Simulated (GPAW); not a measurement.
A run of GPAW 26.7.0 is set up as follows.

The input run.py:

```python
from ase import Atoms
from ase.eos import EquationOfState
from ase.io import Trajectory
from ase.units import GPa
from ase.parallel import parprint
from gpaw import GPAW, PW

atoms = Atoms(['Fe', 'B', 'B'],
              cell=[[3.045, 0.0, 0.0],
                    [-1.5225, 2.6370473545, 0.0],
                    [0.0, 0.0, 3.035]],
              scaled_positions=[[0.0, 0.0, 0.0],
                                [0.6666666667, 0.3333333333, 0.5],
                                [0.3333333333, 0.6666666667, 0.5]],
              pbc=True)
atoms.set_initial_magnetic_moments([3.0, 0.0, 0.0])

traj = Trajectory('eos.traj', 'w')
volumes, energies = [], []
for x in [0.94, 0.96, 0.98, 1.0, 1.02, 1.04, 1.06]:
    a = atoms.copy()
    a.set_cell(atoms.cell * x**(1 / 3), scale_atoms=True)
    calc = GPAW(mode=PW(800),
                xc='MGGA_X_R2SCAN+MGGA_C_R2SCAN',
                kpts={'size': (7, 7, 6), 'gamma': True},
                occupations={'name': 'fermi-dirac', 'width': 0.05},
                nbands=18,
                convergence={'density': 1e-05, 'energy': 1e-05},
                maxiter=150,
                txt=f'eos-{x:.2f}.txt')
    a.calc = calc
    energies.append(a.get_potential_energy(force_consistent=True))
    volumes.append(a.get_volume())
    p = -a.get_stress()[:3].mean() / GPa
    calc.write(f'eos-{x:.2f}.gpw')
    traj.write(a)
    parprint(f'{x:.2f} {volumes[-1]:10.4f} A^3 {energies[-1]:14.6f} eV {p:9.3f} GPa', flush=True)

v0, e0, B = EquationOfState(volumes, energies, eos='birchmurnaghan').fit()
parprint(f'V0 = {v0:.4f} A^3, E0 = {e0:.6f} eV, B0 = {B / GPa:.2f} GPa')
```

Potentials or basis: GPAW PAW data sets (gpaw-data 1.2.1), pw.

Launch:

```sh
$ OMP_NUM_THREADS=1 mpirun -n 4 gpaw python run.py
```

(1) Predict the bulk modulus at fixed shape and positions.

(2) What does it give for the equilibrium volume?

Results:

(1) 214 GPa (rough).

(2) 7.99 Å³/atom (rough: see the caveat).

Caveat: the cell was scaled at fixed shape and fractional positions, which overstates the stiffness of a crystal with free parameters, most of all of layers and chains; the PAW data sets were made with another functional, which shifts forces and pressure a little.

The r2SCAN equation of state behind this (3 atoms in its input) took 2.2 min on 4 MPI ranks of Arm Neoverse V2. The host was shared, so the time is rough.
